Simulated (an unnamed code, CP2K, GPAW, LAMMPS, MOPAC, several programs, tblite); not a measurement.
# CsCl from cheap methods to r2SCAN, part 2 of 2

CsCl is computed with 12 methods, from the cheapest up to r2SCAN.

Several programs; a static lattice, no spin polarisation. The steps go on from the part before.

**6. GLLB-SC (model potential, GPAW 26.7.0)**

GLLB-SC adds a derivative discontinuity to the Kohn-Sham gap; it has no energy to relax with.

File run.py:

```python
import json
from ase import Atoms
from gpaw import GPAW, PW, FermiDirac

atoms = Atoms(['Cs', 'Cl'],
              cell=[[0.0, 3.50209531, 3.50209531], [3.50209531, 0.0, 3.50209531], [3.50209531, 3.50209531, 0.0]],
              scaled_positions=[[0.0, 0.0, 0.0], [0.5, 0.5, 0.5]],
              pbc=True)
calc = GPAW(mode=PW(400), xc='GLLBSC', kpts={'size': (4, 4, 4), 'gamma': True},
            occupations=FermiDirac(0.02), maxiter=100, legacy_gpaw=True, txt='gpaw.txt')
atoms.calc = calc
res = {'energy': atoms.get_potential_energy(force_consistent=True)}
res['electrons'] = calc.get_number_of_electrons()
res['k'] = calc.get_ibz_k_points().tolist()
res['levels'] = [calc.get_eigenvalues(kpt=i).tolist() for i in range(len(res['k']))]
points = [[0.0, 0.0, 0.0], [0.5, 0.0, 0.5], [0.625, 0.25, 0.625], [0.375, 0.375, 0.75], [0.5, 0.5, 0.5], [0.5, 0.25, 0.75], [0.0, 0.5, 0.5]]
bands = calc.fixed_density(kpts=points, symmetry='off', nbands=round(res['electrons']) // 2 + 6, convergence={'bands': -2}, txt='bands.txt')
res['points'] = [bands.get_eigenvalues(kpt=i).tolist() for i in range(len(points))]
homo, lumo = bands.get_homo_lumo()
potential = calc.hamiltonian.xc.response.calculate_discontinuity_potential(homo, lumo)
res['discontinuity'] = bands.hamiltonian.xc.response.calculate_discontinuity(potential)
json.dump(res, open('results.json', 'w'))
print('free energy (eV):', round(res['energy'], 5))
```

The run is started by

```console
$ python run.py
```

The log of the run, shortened:

```text
[...]
  mode: {ecut: 400.0,
[...]
    cutoffs:
[...]
  Cutoff energy: 400.000 eV
[...]
  Total Charge: 0.000000
[...]
Number of atoms: 2
[...]
Number of bands in calculation: 9
Number of valence electrons: 16
[...]
iter:   1    -9.560974
[...]
iter:  14    -6.848654c  -7.55c -4.26c
Converged after 14 iterations.
Dipole moment: (0.000000, 0.000000, 0.000000) |e|*Ang
Energy contributions relative to reference atoms: (reference = -224250.620610)
Kinetic:         -1.043532
Potential:       +2.034686
External:        +0.000000
XC:              -7.763695
Entropy (-ST):   -0.000000
Local:           -0.076113
SIC:             +0.000000
--------------------------
Free energy:     -6.848654
Extrapolated:    -6.848654
GLLBSC response reference energy: -1.98607 eV (from HOMO)
[...]
 Kpt  Band  Eigenvalues  Occupancy
  0     6     -2.12322    2.00000
  0     7     -2.12322    2.00000
  0     8      4.45927    0.00000
  1     6     -2.10118    2.00000
  1     7     -2.10118    2.00000
  1     8      5.55285    0.00000
Fermi level: 0.98059
Gap: 6.445 eV
Transition (v -> c):
  (s=0, k=5, n=7, [0.50, 0.50, 0.00]) -> (s=0, k=0, n=8, [0.00, 0.00, 0.00])
Direct/indirect transitions are different
Direct gap: 6.582 eV
Transition at: (s=0, k=0, n=7, [0.00, 0.00, 0.00])
free energy (eV): -6.84865
```

Kohn-Sham gap 6.45 eV; with the derivative discontinuity of 2.93 eV the gap is 9.37 eV.

**7. PBE (plane waves, the unnamed code)**

File input.yaml:

```yaml
crystal:
  lattice:
    - [0.0, 3.5020953144, 3.5020953144]
    - [3.5020953144, 0.0, 3.5020953144]
    - [3.5020953144, 3.5020953144, 0.0]
  atoms:
    - { symbol: Cs, position: [0.0, 0.0, 0.0] }
    - { symbol: Cl, position: [0.5, 0.5, 0.5] }
kpoints:
  mp_grid: { grid: [6, 6, 6] }
  band_path:
    path:
      - [0.0, 0.0, 0.0]
      - [0.5, 0.0, 0.5]
      - [0.625, 0.25, 0.625]
      - [0.375, 0.375, 0.75]
      - [0.5, 0.5, 0.5]
      - [0.5, 0.25, 0.75]
      - [0.0, 0.5, 0.5]
    npoints: 1
hamiltonian:
  xc: pbe
scf:
  occupations: { method: fixed }
  n_extra_bands: 4
output:
  forces: true
  stress: true
  eigenvalues: true
```

The run is started by

```console
$ dft run input.yaml --threads 2 --pin off --max-ram 3686MiB --backend cpu --events-out ev --progress --plain --runs-dir out
```

The log of the run, shortened:

```text
Warning: RAYON_NUM_THREADS=2 ignored (pool sized by the plan → 2); use --threads N
scf.n_extra_bands = 4 over 8 filled bands (N_el = 16.0): the run solves 12 bands
[...]
[... 4 set-up lines as earlier in the session ...]
[...]
Crystal: 2 atoms, lattice volume = 85.904 Å³
Basis set: ecut = 420 eV, 1687 PW (Γ), exchange–correlation on 72×72×72 points (8 copies of the dense FFT grid, shifted against one another)
Bands: 12, of which v1, the nominal top of the filled ones, is band 8 counted from 1 (7 counted from 0)
[... 2 set-up lines as earlier in the session ...]
k-points: 16 of 216
[...]
SCF iter   1: F=—  HF=-6754.225679 eV  |F-HF|=—  |Δ(HF+E_count)|=         —  Δρ=1.86e-4  dr2=4.66e-5  ethr=1.77e-3  ⟨swp⟩=5.9  Hψ=1074  notcnv=0  defer=29
[...]
SCF iter   6: F=-6754.225897 eV  HF=-6754.225897 eV  |F-HF|=2.18e-11  |Δ(HF+E_count)|=   3.04e-9  Δρ=9.49e-8  dr2=1.17e-11  ethr=4.15e-12  ⟨swp⟩=5.9  Hψ=1022  notcnv=0
[...]
NSCF: frozen V_eff on 7 k-points
SCF converged after 6 iterations
Free energy (F): -6754.225897 eV
[...]
E sigma→0 (E₀):  -6754.225897 eV
Fermi energy:    1.153867 eV
[...]
--- Forces (eV/Å), atoms counted from 1 ---
  atom   1  Cs    -0.00000000     0.00000000     0.00000000
  atom   2  Cl     0.00000000    -0.00000000    -0.00000000
[...]
--- Stress (GPa, compression-positive) ---
        0.410232       0.000000      -0.000000
        0.000000       0.410232      -0.000000
        0.000000      -0.000000       0.410232
  P = ⅓ Tr σ = 0.4102 GPa (4.102 kbar)
--- Band table (eV; the first three rows and the last of 16) ---
  k-point 0: bands = ["-17.7764", "-10.7303", "-4.4974", "-4.4974", "-4.4974", "1.1324", "1.1324", "1.1324", "6.0793", "8.1840", "8.1840", "8.1840"]
[...]
```

Run time: 1 s. Hardware: 2 threads of Arm Neoverse V1, shared host; peak memory 0.31 GiB.

Gap 4.93 eV; pressure 0.4 GPa.

An earlier relaxation at this level, not shown, gives 44.27 Å³ an atom.

Further single points at scaled volumes (its own cell, shape and fractional coordinates held; logs not shown):

| volume (Å³/atom) | energy (meV/atom, from the lowest) |
| --- | --- |
| 41.61 | 7.1 |
| 42.94 | 1.7 |
| 44.27 | 0.0 |
| 45.59 | 1.3 |
| 46.92 | 5.2 |

A third-order Birch-Murnaghan fit gives V₀ = 44.30 Å³ an atom and B₀ = 12 GPa, with shape and fractional coordinates held.

**8. r2SCAN (plane waves, the unnamed code)**

Changes to input.yaml since step 7:

```diff
@@ -21,3 +21,3 @@
 hamiltonian:
-  xc: pbe
+  xc: r2scan
 scf:
```

The run is started by

```console
$ dft run input.yaml --threads 2 --pin off --max-ram 3686MiB --backend cpu --events-out ev --progress --plain --runs-dir out
```

The log of the run, shortened:

```text
Warning: RAYON_NUM_THREADS=2 ignored (pool sized by the plan → 2); use --threads N
scf.n_extra_bands = 4 over 8 filled bands (N_el = 16.0): the run solves 12 bands
[...]
[... 1 set-up line as earlier in the session ...]
Pseudopotential: Cs, paw, valence charge 9, recommended cutoff 500 eV (meta_gga), Cs.paw
Pseudopotential: Cl, paw, valence charge 7, recommended cutoff 500 eV (meta_gga), Cl.paw
Functional definition: r2SCAN
[...]
Crystal: 2 atoms, lattice volume = 85.904 Å³
Basis set: ecut = 500 eV, 2133 PW (Γ), exchange–correlation on 160×160×160 points (64 copies of the dense FFT grid, shifted against one another)
Bands: 12, of which v1, the nominal top of the filled ones, is band 8 counted from 1 (7 counted from 0)
[... 2 set-up lines as earlier in the session ...]
k-points: 16 of 216
[...]
SCF iter   1: F=—  HF=-6773.908903 eV  |F-HF|=—  |Δ(HF+E_count)|=         —  Δρ=3.36e-3  dr2=7.39e-3  dr2_τ=1.25e-3  ethr=1.77e-3  ⟨swp⟩=6.1  Hψ=1101  notcnv=0  defer=30
[...]
SCF iter   6: F=-6773.930533 eV  HF=-6773.930533 eV  |F-HF|=2.13e-9  |Δ(HF+E_count)|=   2.31e-7  Δρ=2.86e-6  dr2=8.73e-9  dr2_τ=6.21e-10  ethr=6.25e-10  ⟨swp⟩=7.2  Hψ=1161  notcnv=0
[...]
NSCF: frozen V_eff on 7 k-points
SCF converged after 6 iterations
Free energy (F): -6773.930533 eV
[...]
E sigma→0 (E₀):  -6773.930533 eV
Fermi energy:    0.771281 eV
[...]
--- Forces (eV/Å), atoms counted from 1 ---
  atom   1  Cs    -0.00000000     0.00000000    -0.00000000
  atom   2  Cl     0.00000000    -0.00000000    -0.00000000
[...]
--- Stress (GPa, compression-positive) ---
        0.014770      -0.000000      -0.000000
        0.000000       0.014770      -0.000000
        0.000000      -0.000000       0.014770
  P = ⅓ Tr σ = 0.0148 GPa (0.148 kbar)
--- Band table (eV; the first three rows and the last of 16) ---
  k-point 0: bands = ["-18.6355", "-11.6536", "-4.9944", "-4.9944", "-4.9944", "0.7469", "0.7469", "0.7469", "6.2576", "8.3479", "8.3479", "8.3479"]
[...]
```

Wall time 2.6 s (2 threads of Arm Neoverse V1, shared host); peak memory 0.59 GiB.

Gap 5.49 eV; pressure 0.0 GPa.

An earlier relaxation at this level, not shown, gives 42.95 Å³ an atom.

Further single points at scaled volumes (its own cell, shape and fractional coordinates held; logs not shown):

| volume (Å³/atom) | energy (meV/atom, from the lowest) |
| --- | --- |
| 40.37 | 8.1 |
| 41.66 | 2.0 |
| 42.95 | 0.0 |
| 44.24 | 1.5 |
| 45.53 | 5.9 |

A third-order Birch-Murnaghan fit gives V₀ = 43.00 Å³ an atom and B₀ = 14 GPa, with shape and fractional coordinates held.

**9. All methods side by side**

Run the same way but not shown above: ffield.eim, GFN1-xTB (tblite), GFN2-xTB (tblite), PBE/DZVP, PBE/single-zeta.

Gap and time are those of the single point on the reference cell; the volume comes from each method's relaxation, or else from its energy curve; the modulus is at fixed shape. Times are rough (shared host). GLLB-SC's gap includes its derivative discontinuity.

| method | kind | gap (eV) | volume (Å³/atom) | B₀ (GPa) | atoms computed | CPU time |
| --- | --- | --- | --- | --- | --- | --- |
| ffield.eim | force field | – | 39.09 | 111 | 2 | – |
| PM6 | semi-empirical | 8.64 | – | – | 64 | – |
| PM7 | semi-empirical | 6.05 | – | – | 64 | – |
| GFN1-xTB (tblite) | tight binding | – | – | – | 64 | – |
| GFN2-xTB (tblite) | tight binding | 3.40 | 41.46 | 8 | 64 | – |
| PBE/DZVP | small basis | 4.90 | 44.57 | 13 | 2 | – |
| PBE/single-zeta | small basis | 4.73 | – | – | 2 | – |
| PBE/SZV | small basis | 3.38 | 47.02 | 14 | 2 | – |
| coarse PBE | low cutoff and mesh | 4.90 | 44.97 | 13 | 2 | 0.68 s |
| GLLB-SC | model potential | 9.37 | – | – | 2 | – |
| PBE | plane waves | 4.93 | 44.27 | 12 | 2 | 1.9 s |
| r2SCAN | plane waves | 5.49 | 42.95 | 14 | 2 | 5 s |

**10. Outcome**

What follows sums up all 2 parts.

```
                                               quantity                                         value
                                                 r2SCAN         gap 5.49 eV, 42.95 Å³/atom, B₀ 14 GPa
         gap: nearest and farthest of the other methods            PM7 (+0.56 eV), GLLB-SC (+3.89 eV)
      volume: nearest and farthest of the other methods  GFN2-xTB (tblite) (-3.5 %), PBE/SZV (+9.5 %)
bulk modulus: nearest and farthest of the other methods           PBE/SZV (-4 %), ffield.eim (+680 %)
```

**Reading.** For the gap, of the 8 methods compared (full PBE left aside), PM7 comes nearest to r2SCAN and GLLB-SC is farthest. For the volume, of the 5 methods compared (full PBE left aside), GFN2-xTB (tblite) comes nearest to r2SCAN and PBE/SZV is farthest. Among the 5 methods compared for the bulk modulus (full PBE left aside), PBE/SZV is nearest to r2SCAN and ffield.eim farthest. A minimal basis or a coarse cutoff and mesh shifts results by its own error, so closeness to r2SCAN can be chance. Cluster runs see only the k-points that fold onto the zone centre, so their gaps can miss the band edges. GLLB-SC is compared with its derivative discontinuity added. GFN1-xTB (tblite) ended in an unphysical state and is left out of the comparison. No volume is given for PM6, PM7, PBE/single-zeta, which can hide a larger miss. r2SCAN is a yardstick, not the truth: it usually gives gaps below the measured ones. Spin-orbit coupling is left out throughout.
